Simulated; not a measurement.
# Si2SnH6: trial inputs and their diagnosis

Aim: try 3 inputs for Si2SnH6 as typed, read how each ends, and find what has to change.

Computed with an electronic-structure code, Gaussian basis. Level: the settings change from run to run.

### 1 The relaxed structure

An earlier PBE0-D4 in a triple-zeta def2 set relaxation fixed the geometry. Sn takes a core potential in def2 sets; no spin-orbit term is included.

SMILES `[SiH2]1[SiH2][SnH2]1`, 9 atoms, charge 0, spin multiplicity 1.

Atoms are counted from 1 here; the program's logs count them from 0.

Bond lengths: Si1–Si2 2.344 Å, Si1–Sn3 2.561 Å, Si1–H4 1.485 Å, Si1–H5 1.485 Å, Si2–Sn3 2.562 Å, Si2–H6 1.485 Å, Si2–H7 1.485 Å, Sn3–H8 1.699 Å, Sn3–H9 1.699 Å. Angles: Si2–Si1–Sn3 62.8°, Si2–Si1–H4 117.9°, Si2–Si1–H5 117.9°, Sn3–Si1–H4 118.9°, Sn3–Si1–H5 119.0°, H4–Si1–H5 112.1°, Si1–Si2–Sn3 62.8°, Si1–Si2–H6 117.8°, Si1–Si2–H7 117.8°, Sn3–Si2–H6 119.1°, Sn3–Si2–H7 119.1°, H6–Si2–H7 112.1°, Si1–Sn3–Si2 54.5°, Si1–Sn3–H8 119.6°, Si1–Sn3–H9 119.6°, Si2–Sn3–H8 119.5°, Si2–Sn3–H9 119.5°, H8–Sn3–H9 112.6°.

As a file:

```
Si   -0.9720    0.3805   -0.9233
Si    1.2243    0.6742   -0.1593
Sn   -0.2204   -1.0542    1.0611
H    -1.1664   -0.2671   -2.2455
H    -1.9427    1.4801   -0.6904
H     1.5548    1.9509    0.5236
H     2.3293    0.2045   -1.0334
H     0.0848   -2.7093    0.8321
H    -0.8032   -0.7059    2.6180
```

### 2 Attempt 1

Input file in.yaml:

```yaml
crystal:
  periodic: [false, false, false]
  atoms:
    - {symbol: Si, position_ang: [-0.972022, 0.380502, -0.923261]}
    - {symbol: Si, position_ang: [1.224327, 0.674155, -0.159280]}
    - {symbol: Sn, position_ang: [-0.220358, -1.054161, 1.061126]}
    - {symbol: H, position_ang: [-1.166376, -0.267143, -2.245488]}
    - {symbol: H, position_ang: [-1.942674, 1.480082, -0.690408]}
    - {symbol: H, position_ang: [1.554780, 1.950881, 0.523590]}
    - {symbol: H, position_ang: [2.329284, 0.204516, -1.033391]}
    - {symbol: H, position_ang: [0.084777, -2.709311, 0.832092]}
    - {symbol: H, position_ang: [-0.803238, -0.705922, 2.618020]}
basis:
  gaussian: {orbitals: def2-mTZVPP, final_grid: {core_spheres: 8, valence_spheres: 7, degree: 23}}
magnetization: {spin_polarized: true, initial_magnetization: 2}
hamiltonian: {xc: {name: HF}}
correlation: {method: mp2, frozen_orbitals: {Si: 0}}
output: {forces: true}
```

The run is started by

```
> dft run in.yaml --threads 2 --pin off --events-out ev --progress --plain --max-ram 4352MiB
```

The program printed:

```text
Functional definition: HF
  name "HF"
  cite "Fock, Z. Phys. 61, 126 (1930) doi:10.1007/BF01340294"
  parent pbe
  exchange = exact_x
  correlation = 0
Error: "frozen_orbitals" has no count for Sn
```

It took 0.05 s on 2 threads of AMD EPYC 7B13, shared host.

**Diagnosis.** The program refused the input. Frozen orbitals are typed for one element alone, and the program wants a count for each. It also asks for charge 0 and multiplicity 3, another species or state than the molecule above. Fix: leave frozen_orbitals out, or give every element a count that its core really has, and set charge and spin to those of the species named.

### 3 Attempt 2

Input file in.yaml:

```yaml
crystal:
  periodic: [true, true, true]
  atoms:
    - {symbol: Si, position_ang: [-0.972022, 0.380502, -0.923261]}
    - {symbol: Si, position_ang: [1.224327, 0.674155, -0.159280]}
    - {symbol: Sn, position_ang: [-0.220358, -1.054161, 1.061126]}
    - {symbol: H, position_ang: [-1.166376, -0.267143, -2.245488]}
    - {symbol: H, position_ang: [-1.942674, 1.480082, -0.690408]}
    - {symbol: H, position_ang: [1.554780, 1.950881, 0.523590]}
    - {symbol: H, position_ang: [2.329284, 0.204516, -1.033391]}
    - {symbol: H, position_ang: [0.084777, -2.709311, 0.832092]}
    - {symbol: H, position_ang: [-0.803238, -0.705922, 2.618020]}
basis:
  gaussian: {orbitals: def2-SVPD}
hamiltonian: {xc: {name: HF}}
correlation: {method: ccsd_t}
```

Same command.

The program printed:

```text
Error: YAML parse error: error: line 2 column 3: crystal: missing field `lattice` (a structure is typed as `lattice` and `atoms`, a molecule's as `atoms` in Å alone, or read from a run's directory, `checkpoint`)
 --> <input>:2:3
  |
1 | crystal:
2 |   periodic: [true, true, true]
  |   ^ crystal: missing field `lattice` (a structure is typed as `lattice` and `atoms`, a molecule's as `atoms` in Å alone, or read from a run's directory, `checkpoint`)
3 |   atoms:
4 |     - {symbol: Si, position_ang: [-0.972022, 0.380502, -0.923261]}
  |
```

It took 0.05 s on 2 threads of AMD EPYC 7B13, shared host.

Diagnosis: Refused before any calculation. The molecule is marked periodic without a cell. To mend it, set periodic to false, or give a lattice.

### 4 Attempt 3

Input file in.yaml:

```yaml
crystal:
  periodic: [false, false, false]
  atoms:
    - {symbol: Si, position_ang: [-1.836856, 0.719044, -1.744711]}
    - {symbol: Si, position_ang: [2.313643, 1.273970, -0.300996]}
    - {symbol: Sn, position_ang: [-0.416417, -1.992076, 2.005238]}
    - {symbol: H, position_ang: [-2.204132, -0.504827, -4.243359]}
    - {symbol: H, position_ang: [-3.671124, 2.796952, -1.304682]}
    - {symbol: H, position_ang: [2.938110, 3.686633, 0.989441]}
    - {symbol: H, position_ang: [4.401710, 0.386479, -1.952826]}
    - {symbol: H, position_ang: [0.160205, -5.119858, 1.572426]}
    - {symbol: H, position_ang: [-1.517900, -1.334001, 4.947343]}
basis:
  gaussian: {orbitals: x2c-TZVPPall}
magnetization: {spin_polarized: true, initial_magnetization: 2}
hamiltonian: {xc: {name: rPW86-PBE}, dispersion: d4}
scf: {lower_state_search: light}
output: {forces: true}
```

The command is unchanged.

The program printed (excerpt; [...] marks lines left out):

```text
Functional definition: rPW86-PBE
  name "rPW86-PBE"
  cite "Murray, Lee & Langreth, J. Chem. Theory Comput. 5, 2754 (2009) doi:10.1021/ct900365q"
  cite "Perdew, Burke & Ernzerhof, Phys. Rev. Lett. 77, 3865 (1996) doi:10.1103/PhysRevLett.77.3865"
  parent pbe
[...]
1526 factors; their error is unknown
[...]
mean field -183999.23277423 eV, -6761.8470852936 hartree, gradient 2.5e-6 eV, S^2 4.312402; 12 other end points of the search recorded, 0 dependent functions left out
[...]
reference -183999.23298383 eV, -6761.8470929961 hartree; 43, 41 occupied and 185, 187 virtual orbitals, 1526 factors
Total energy: -183999.47022071 eV, -6761.8558112906 hartree
Relativity: scalar
Atom 0 at    -1.836856     0.719044    -1.744711 Å, force    -0.468665     0.236637    -0.500915 eV/Å
Atom 1 at     2.313643     1.273970    -0.300996 Å, force     0.601087     0.385569    -0.133423 eV/Å
Atom 2 at    -0.416417    -1.992076     2.005238 Å, force    -0.050743    -0.250592     0.256110 eV/Å
Atom 3 at    -2.204132    -0.504827    -4.243359 Å, force     0.160059     0.491898     1.016330 eV/Å
Atom 4 at    -3.671124     2.796952    -1.304682 Å, force     0.751899    -0.840224    -0.169371 eV/Å
Atom 5 at     2.938110     3.686633     0.989441 Å, force    -0.265509    -0.978585    -0.521420 eV/Å
Atom 6 at     4.401710     0.386479    -1.952826 Å, force    -0.855868     0.352715     0.665508 eV/Å
Atom 7 at     0.160205    -5.119858     1.572426 Å, force    -0.093933     0.657216     0.011008 eV/Å
Atom 8 at    -1.517900    -1.334001     4.947343 Å, force     0.221674    -0.054632    -0.623828 eV/Å
Dipole moment:    -0.115897    -0.533168     0.541036 e Å
```

Run time: 87 s. Hardware: 2 threads of AMD EPYC 7B13, shared host; peak memory 0.79 GiB.

Diagnosis: The run converged, but a converged run isn't a right one. The coordinates are in bohr but typed as ångström. The shortest distance is 2.81 Å (Si1–H5), against 1.49 Å in the relaxed molecule. It also asks for charge 0 and multiplicity 3, another species or state than the molecule above. Its energy is no property of the relaxed molecule. Fix: take the coordinates from the file in ångström, and set charge and spin to those of the species named.

### 5 How the tries ended

```csv
attempt,level,ended,cause,time
1,MP2/def2-mTZVPP,refused,"frozen orbitals are typed for one element alone, and the program wants a count for each",0.05 s
2,CCSD(T)/def2-SVPD,refused,the molecule is marked periodic without a cell,0.05 s
3,rPW86-PBE/x2c-TZVPPall,converged,the coordinates are in bohr but typed as ångström,87 s
```

In words: 2 refused, 1 converged. A refusal costs next to no computing time. The dangerous case is the input that converges on a wrong geometry, charge, spin, basis or grid: often only a look at the input shows it.
